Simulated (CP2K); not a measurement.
# HI (hydrogen iodide): HF/3-21G, part 2 of 2

CP2K 2026.2. The steps go on from the part before.

### Step 3. The triplet at the same level

run.inp reads:

```
&GLOBAL
  PROJECT_NAME run
  RUN_TYPE ENERGY
  PRINT_LEVEL MEDIUM
&END GLOBAL
&FORCE_EVAL
  METHOD QS
  &DFT
    BASIS_SET_FILE_NAME ./3_21g.basis
    POTENTIAL_FILE_NAME POTENTIAL
    MULTIPLICITY 3
    UKS T
    &QS
      METHOD GAPW
      EPS_DEFAULT 1.0E-10
    &END QS
    &MGRID
      CUTOFF 280
      REL_CUTOFF 50
      NGRIDS 4
    &END MGRID
    &POISSON
      PERIODIC NONE
      POISSON_SOLVER WAVELET
    &END POISSON
    &SCF
      SCF_GUESS ATOMIC
      EPS_SCF 1.0E-06
      MAX_SCF 60
      ADDED_MOS 3
      &DIAGONALIZATION
        ALGORITHM STANDARD
      &END DIAGONALIZATION
      &MIXING
        METHOD DIRECT_P_MIXING
        ALPHA 0.4
      &END MIXING
    &END SCF
    &XC
      &XC_FUNCTIONAL NONE
      &END XC_FUNCTIONAL
      &HF
        FRACTION 1
        &SCREENING
          EPS_SCHWARZ 1.0E-10
        &END SCREENING
        &MEMORY
          MAX_MEMORY 1050
        &END MEMORY
      &END HF
    &END XC
    &PRINT
      &MOMENTS
        PERIODIC F
        REFERENCE COM
        MAX_MOMENT 1
      &END MOMENTS
      &MO ON
        ENERGIES T
        OCCUPATION_NUMBERS T
        NDIGITS 6
        &EACH
          QS_SCF 0
        &END EACH
        ADD_LAST NUMERIC
      &END MO
      &LOWDIN ON
      &END LOWDIN
      &HIRSHFELD OFF
      &END HIRSHFELD
    &END PRINT
  &END DFT
  &SUBSYS
    &CELL
      ABC 11.4 11.4 11.4
      PERIODIC NONE
    &END CELL
    &COORD
      I      5.016100     5.945800     5.353800
      H      6.383900     5.454200     6.046200
    &END COORD
    &KIND I
      BASIS_SET 3-21G
      POTENTIAL ALL
      LEBEDEV_GRID 194
      RADIAL_GRID 100
    &END KIND
    &KIND H
      BASIS_SET 3-21G
      POTENTIAL ALL
      LEBEDEV_GRID 194
      RADIAL_GRID 100
    &END KIND
  &END SUBSYS
&END FORCE_EVAL
```

Run with:

```bash
OMP_NUM_THREADS=1 cp2k.psmp -i run.inp > run.out 2>&1
```

The log of the run:

```text
CP2K| version string:                                       CP2K version 2026.2
 CP2K| Input file name                                                   run.inp

 GLOBAL| Basis set file name                                       ./3_21g.basis
 GLOBAL| Potential file name                                           POTENTIAL
 GLOBAL| Coordinate file name                                      __STD_INPUT__
 GLOBAL| Method name                                                        CP2K
 GLOBAL| Project name                                                        run
 GLOBAL| Run type                                                         ENERGY
 GLOBAL| FFT library                                                       FFTW3
 GLOBAL| Diagonalization library                                       ScaLAPACK
 GLOBAL| Global print level                                               MEDIUM
 GLOBAL| Total number of message passing processes                             1
 GLOBAL| Number of threads for this process                                    1
 GLOBAL| CPU model name                                                  UNKNOWN

 CELL| Volume [angstrom^3]:                                          1481.544000
 CELL| Vector a [angstrom]:      11.400     0.000     0.000   |a| =    11.400000
 CELL| Vector b [angstrom]:       0.000    11.400     0.000   |b| =    11.400000
 CELL| Vector c [angstrom]:       0.000     0.000    11.400   |c| =    11.400000
 CELL| Angle (b,c), alpha [degree]:                                    90.000000
 CELL| Angle (a,c), beta  [degree]:                                    90.000000
 CELL| Angle (a,b), gamma [degree]:                                    90.000000
 CELL| Numerically orthorhombic:                                             YES
 CELL| Periodicity                                                          NONE

 GENERATE|  Preliminary Number of Bonds generated:                             0
 GENERATE|  Achieved consistency in connectivity generation.

 DFT| Spin unrestricted (spin-polarized) Kohn-Sham calculation               UKS
 DFT| Multiplicity                                                             3
 DFT| Number of spin states                                                    2
 DFT| Charge                                                                   0
 DFT| Self-interaction correction (SIC)                                       NO
 DFT| Cutoffs: density                                              1.000000E-10
 DFT|          gradient                                             1.000000E-10
 DFT|          tau                                                  1.000000E-10
 DFT|          cutoff_smoothing_range                               0.000000E+00
 DFT| XC density smoothing                                                  NONE
 DFT| XC derivatives                                                          PW

 FUNCTIONAL| NO EXCHANGE-CORRELATION FUNCTIONAL USED.

 QS| Method:                                                                GAPW
 QS| Density plane wave grid type                        NON-SPHERICAL FULLSPACE
 QS| Number of grid levels:                                                    4
 QS| Density cutoff [a.u.]:                                                140.0
 QS| Multi grid cutoff [a.u.]: 1) grid level                               140.0
 QS|                           2) grid level                                46.7
 QS|                           3) grid level                                15.6
 QS|                           4) grid level                                 5.2
 QS| Grid level progression factor:                                          3.0
 QS| Relative density cutoff [a.u.]:                                        25.0
 QS| Interaction thresholds: eps_pgf_orb:                                1.0E-05
 QS|                         eps_filter_matrix:                          0.0E+00
 QS|                         eps_core_charge:                            1.0E-12
 QS|                         eps_rho_gspace:                             1.0E-10
 QS|                         eps_rho_rspace:                             1.0E-10
 QS|                         eps_gvg_rspace:                             1.0E-05
 QS|                         eps_ppl:                                    1.0E-02
 QS|                         eps_ppnl:                                   1.0E-07
 QS| GAPW|      One center basis from orbital basis primitives
 QS| GAPW|                   eps_fit:                                    1.0E-04
 QS| GAPW|                   eps_iso:                                    1.0E-12
 QS| GAPW|                   eps_svd:                                    1.0E-08
 QS| GAPW|                   eps_cpc:                                    1.0E-10
 QS| GAPW|   atom-r-grid: quadrature:                                     GC_LOG
 QS| GAPW|      atom-s-grid:  max l :                                          4
 QS| GAPW|      max_l_rho0 :                                                   2
 QS| GAPW|      At least one kind is NOT PAW, i.e. it has only soft AO
 QS| GAPW|      The NOT PAW atoms are treated fully GPW

 ATOMIC KIND INFORMATION

  1. Atomic kind: I                                     Number of atoms:       1

     Orbital Basis Set                                                     3-21G

       Number of orbital shell sets:                                           8
       Number of orbital shells:                                              13
[... 145 lines left out ...]
  Step     Update method      Time    Convergence         Total energy    Change
[... 10 lines left out ...]
     9 DIIS/Diag.  0.13E-03    0.8     0.00064646     -6887.6859947787 -1.75E-07
    10 DIIS/Diag.  0.17E-03    0.8     0.00031074     -6887.6859948444 -6.57E-08
    11 DIIS/Diag.  0.12E-04    0.9     0.00009856     -6887.6859949348 -9.04E-08
    12 DIIS/Diag.  0.48E-05    0.9     0.00004263     -6887.6859949366 -1.75E-09
    13 DIIS/Diag.  0.11E-05    0.9     0.00000170     -6887.6859949368 -2.02E-10
    14 DIIS/Diag.  0.76E-07    0.9     0.00000100     -6887.6859949368 -1.55E-11
    15 DIIS/Diag.  0.22E-07    0.9     0.00000015     -6887.6859949368  5.46E-12

  *** SCF run converged in    15 steps ***

  Electronic density on regular grids:        -28.6625845433       25.3374154567
  Core density on regular grids:                0.9999999999      -53.0000000001
  Hard and soft densities (Lebedev):          -52.9052211108      -27.5678080186
  Total Rho_soft + Rho1_hard - Rho1_soft      -53.9999976355
  Total charge density (r-space):             -52.9999976357
  Total Rho_soft + Rho0_soft (g-space):         0.0000022738

  Overlap energy of the core charge distribution:               0.00000028022937
  Self energy of the core charge distribution:              -1586.21901414451713
  Core Hamiltonian energy:                                  -6003.54628031954690
  Hartree energy:                                             357.74551443377618
  Exchange-correlation energy:                                  0.00000000000000
  Hartree-Fock Exchange energy:                              -174.17733519314180

  GAPW| Exc from hard and soft atomic rho1:                     0.00000000000000
  GAPW| local Eh = 1 center integrals:                        518.51112000639637

  Total energy:                                             -6887.68599493680358

 MO| ALPHA EIGENVALUES AND OCCUPATION NUMBERS
 MO|
 MO|  Index      Eigenvalue [a.u.]        Eigenvalue [eV]             Occupation
 MO|      1           -1170.045951          -31838.569510               1.000000
 MO|      2            -180.088713           -4900.463090               1.000000
 MO|      3            -168.332870           -4580.570328               1.000000
[... 27 lines of this table left out ...]
 MO|     31               0.522925              14.229512               0.000000
 MO| Sum:                                                              28.000000
 MO| E(Fermi):           -0.191454 a.u.         -5.209725 eV
 MO| Band gap:            0.674709 a.u.         18.359754 eV

 MO| BETA EIGENVALUES AND OCCUPATION NUMBERS
 MO|
 MO|  Index      Eigenvalue [a.u.]        Eigenvalue [eV]             Occupation
 MO|      1           -1170.043170          -31838.493823               1.000000
 MO|      2            -180.086457           -4900.401717               1.000000
 MO|      3            -168.328023           -4580.438451               1.000000
[... 25 lines of this table left out ...]
 MO|     29               0.511872              13.928751               0.000000
 MO| Sum:                                                              26.000000
 MO| E(Fermi):           -0.384397 a.u.        -10.459979 eV
 MO| Band gap:            0.317194 a.u.          8.631300 eV

  Integrated spin density:                                          1.9999970422
  Integrated absolute spin density:                                 2.0014335907
  Ideal and single determinant S**2 :                    2.000000       2.002273

 !-----------------------------------------------------------------------------!
                     Mulliken Population Analysis

 #  Atom  Element  Kind  Atomic population (alpha,beta) Net charge  Spin moment
       1     I        1        26.964266    25.722043     0.313691     1.242223
       2     H        2         1.035734     0.277957    -0.313691     0.757777
 # Total charge and spin       28.000000    26.000000    -0.000000     2.000000

 !-----------------------------------------------------------------------------!

 LOWDIN POPULATION ANALYSIS

 #  Atom  Element  Kind  Atomic population (alpha,beta) Net charge  Spin moment
       1     I        1        26.995608    25.672348     0.332044     1.323260
       2     H        2         1.004392     0.327652    -0.332044     0.676740
 # Total charge and spin       28.000000    26.000000    -0.000000     2.000000

 ELECTRIC/MAGNETIC MOMENTS
  Reference Point [Bohr]              9.49942302     11.22861328     10.12752623
  Charges
    Electronic=    -54.00000000    Core=    54.00000000    Total=     0.00000000
  Dipoles are based on the traditional operator.
  Dipole moment [Debye]
    X= -0.6706730E+00 Y=  0.2410450E+00 Z= -0.3394955E+00  Total=      0.7894062

 ENERGY| Total FORCE_EVAL ( QS ) energy [hartree]          -6887.685994936803581

 MEMORY| Estimated peak process memory [MiB]                                 719

 -------------------------------------------------------------------------------
 ----                             MULTIGRID INFO                            ----
 -------------------------------------------------------------------------------
 count for grid        1:           4981          cutoff [a.u.]          140.00
 count for grid        2:            319          cutoff [a.u.]           46.67
 count for grid        3:             98          cutoff [a.u.]           15.56
 count for grid        4:             12          cutoff [a.u.]            5.19
 total gridlevel count  :           5410

 -------------------------------------------------------------------------------
 -                                                                             -
 -                                T I M I N G                                  -
 -                                                                             -
 -------------------------------------------------------------------------------
 SUBROUTINE                       CALLS  ASD         SELF TIME        TOTAL TIME
                                MAXIMUM       AVERAGE  MAXIMUM  AVERAGE  MAXIMUM
 CP2K                                 1  1.0    0.019    0.019   15.409   15.409
 qs_energies                          1  2.0    0.000    0.000   14.947   14.947
 scf_env_do_scf                       1  3.0    0.000    0.000   14.528   14.528
 scf_env_do_scf_inner_loop           15  4.0    0.001    0.001   14.528   14.528
 qs_ks_update_qs_env                 15  5.0    0.000    0.000   10.798   10.798
 rebuild_ks_matrix                   15  6.0    0.000    0.000   10.797   10.797
 qs_ks_build_kohn_sham_matrix        15  7.0    0.002    0.002   10.797   10.797
 fft_wrap_pw1pw2                    341  9.2    0.005    0.005    8.667    8.667
 fft_wrap_pw1pw2_140                155 10.0    0.072    0.072    8.000    8.000
 fft3d_s                            342 11.2    5.017    5.017    5.027    5.027
 pw_poisson_solve                    15  8.0    0.188    0.188    4.992    4.992
 qs_rho_update_rho_low               16  5.0    0.000    0.000    3.988    3.988
 calculate_rho_elec                  32  6.0    0.173    0.173    3.981    3.981
 density_rs2pw                       32  7.0    0.002    0.002    3.704    3.704
 pw_gather_s                        189 10.7    2.853    2.853    2.853    2.853
 -------------------------------------------------------------------------------

 -------------------------------------------------------------------------------
```

It took 16 s on 1 thread of Arm Neoverse V1, shared host; peak memory 0.75 GiB.

### Step 4. Summary of results

What follows sums up all 2 parts.

Level: HF/3-21G.

```
                                        quantity           value
                           singlet: total energy  -6887.87133 Eh
                          singlet: dipole moment          0.89 D
                            singlet: HOMO energy       -10.38 eV
                            singlet: LUMO energy         3.16 eV
                          singlet: HOMO–LUMO gap        13.54 eV
                           triplet: total energy  -6887.68599 Eh
                          triplet: dipole moment          0.79 D
     triplet: HOMO energy (highest over α and β)        -5.21 eV
      triplet: LUMO energy (lowest over α and β)        -1.83 eV
                                   triplet: ⟨S²⟩           2.002
vertical energy of the triplet above the singlet        5.043 eV
```

**Reading.** At this shape the triplet lies 5.04 eV (116 kcal/mol) above the singlet. Relativity is left out (singlet) although the molecule holds a heavy atom. At HF/3-21G: Experiment gives 0.45 D for the dipole moment (NIST CCCBDB), so the computed value is 0.44 D (99 %) too high. Relativity is left out (triplet) although the molecule holds a heavy atom.
